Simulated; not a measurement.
**Li (Fm-3m): cleavage or sliding curve from a Python script**

A script is to give a cleavage or sliding curve; the system is Li (Fm-3m).

Computed with an electronic-structure code through its Python package. Level of theory: DFT LDA, plane waves, PAW.

## Step 1: The system

Symmetry: Fm-3m, No. 225, cubic system. Conventional cell: a = 4.404 Å, b = 4.404 Å, c = 4.404 Å, α = 90.00°, β = 90.00°, γ = 90.00°. Li (site symmetry m-3m) has 12 Li at 3.11 Å as nearest neighbours.

The script holds or builds the structure itself.

## Step 2: Script

shear_li.py

```python
"""Sliding a block of Li over its periodic image."""

import warnings

import dft as az
import numpy as np

XC = "LDA"
FILLING = "gaussian"
WIDTH_EV = 0.05
KGRID = (7, 7, 7)

vectors0 = np.array([
    [0.0, 2.202, 2.202],
    [2.202, 0.0, 2.202],
    [2.202, 2.202, 0.0],
])
sites = [
    ("Li", [0.0, 0.0, 0.0]),
]


def crystal_on(cell):
    crystal = az.Crystal(lattice=az.Lattice.of(cell))
    for symbol, position in sites:
        crystal = crystal.atom(symbol, position)
    return crystal


def main() -> None:
    warnings.simplefilter("ignore", az.DeckWarning)

    block = crystal_on(vectors0).supercell(1, 1, 2).resolved()
    cell0 = np.array(block.lattice.vectors)
    xyz = np.array([site.position for site in block.sites]) @ cell0
    normal = np.cross(cell0[0], cell0[1])
    area = np.linalg.norm(normal)
    normal *= np.sign(normal @ cell0[2]) / area
    # the atoms stay where they are; only the third vector changes
    energies = []
    for amount in [0, 0.25, 0.5, 0.75]:
        cell = cell0.copy()
        cell[2] += amount * (cell0[0] + cell0[1])
        moved = az.Crystal(lattice=az.Lattice.of(cell))
        for site, fraction in zip(block.sites, xyz @ np.linalg.inv(cell)):
            moved = moved.atom(site.symbol, fraction)
        base = moved.calculation()
        base = base.functional(XC)
        base = base.basis(35 * az.Ry)
        base = base.occupations(FILLING, width=WIDTH_EV)
        base = base.kpoints(*KGRID)
        energies.append(base.run(threads=1).report["free_energy_ev"])
        print(f"shift {amount:5.3f} of the vector: {(energies[-1] - energies[0]) / area * 16.02177:8.4f} J/m^2")


if __name__ == "__main__":
    main()
```

## Step 3: The run

Launch:

```sh
> python shear_li.py
```

Standard output:

```text
shift 0.000 of the vector:   0.0000 J/m^2
shift 0.250 of the vector:   0.0283 J/m^2
shift 0.500 of the vector:   0.1101 J/m^2
shift 0.750 of the vector:   0.1947 J/m^2
```

Wall time 6.1 s (1 thread of Arm Neoverse V1, shared host); peak memory 0.37 GiB.

## Step 4: What the script built

Run 4 starts from these 2 atoms:

```xyz
2
Lattice="0.000 2.202 2.202 2.202 0.000 2.202 6.056 6.056 3.303" Properties=species:S:1:pos:R:3 pbc="T T T"
Li    0.000    0.000    0.000
Li    2.202    2.202    0.000
```

## Step 5: The runs side by side

One row for each of the 4 runs:

```csv
run,space group,energy from run 1 (meV/atom),SCF cycles,CPU time (s)
1,Fm-3m,0.00,6,0.77
2,C2/m,7.42,6,1.7
3,C2/m,28.86,6,1.6
4,C2/m,51.02,6,1.5
```

Energies are free energies F = E - TS of the smeared occupations. 

## Step 6: Outcome

| quantity | value |
| --- | --- |
| highest energy per area in the scan | 0.1947 J/m² |
| runs compared | 4 |

In words: The blocks are rigid and only a cell or so thick: relaxation and thickness would change it. All 4 runs converged. This isn't the structure that Li takes at ambient conditions. The atoms are held rigidly, so these energies lie above those of relaxed faces or faults.
